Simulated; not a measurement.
Crystal: Zr3Ag.

```xyz
4
Lattice="4.5660 0.0000 0.0000 0.0000 4.5660 0.0000 0.0000 0.0000 3.9860" Properties=species:S:1:pos:R:3 pbc="T T T"
Ag    0.0000    0.0000    0.0000
Zr    2.2830    0.0000    1.9930
Zr    0.0000    2.2830    1.9930
Zr    2.2830    2.2830    0.0000
```

```yaml
Program: an electronic-structure code
Task: single point
Functional: PBE
Potentials_or_basis: built-in PAW
Cutoff: "420 eV (not typed: the program's choice for these potentials)"
k_mesh: 6 × 6 × 7
Occupations: fermi-dirac, width 0.05 eV
Spin: no spin polarisation
```

On this cell: pressure 3.1 GPa; largest force under 0.003 eV/Å; band gap on the k mesh none (metal or under the smearing width).

The same run follows on a disturbed copy (atoms moved at random, drawn with an rms of 0.05 Å):

```
Ag Zr
1.0
     4.56600    0.00000    0.00000
     0.00000    4.56600    0.00000
     0.00000    0.00000    3.98600
Ag Zr
1 3
Direct
  0.00138 0.01000 0.99808
  0.49947 0.99789 0.49488
  0.99232 0.49654 0.49240
  0.50254 0.49901 0.01276
```

Question: What does the disturbed cell give?

Answer: The energy (extrapolated to zero smearing) moves by +8.5 meV/atom; pressure 3.2 GPa; largest force 0.568 eV/Å; band gap on the k mesh none (metal or under the smearing width).

Forces in eV/Å, atoms in the order of the input:
```
Ag  -0.034 -0.288 -0.002
Zr  -0.062  0.025  0.253
Zr   0.277  0.201  0.283
Zr  -0.181  0.062 -0.535
```

Stress tensor (GPa, compression positive):
```
 2.38 -0.03  0.09
-0.03  2.35  0.09
 0.09  0.09  4.84
```

Time and hardware: of two timed runs behind this (PBE single point; inputs of 4 atoms), the shorter needed 2.9 s of wall time and the longer 14 s, on 2 threads of Arm Neoverse V1. Launch command: `dft run input.yaml --threads 2 --pin off --max-ram 5120MiB --backend cpu --events-out ev --progress --plain --runs-dir out`. The hosts were shared, and the program was a development build.
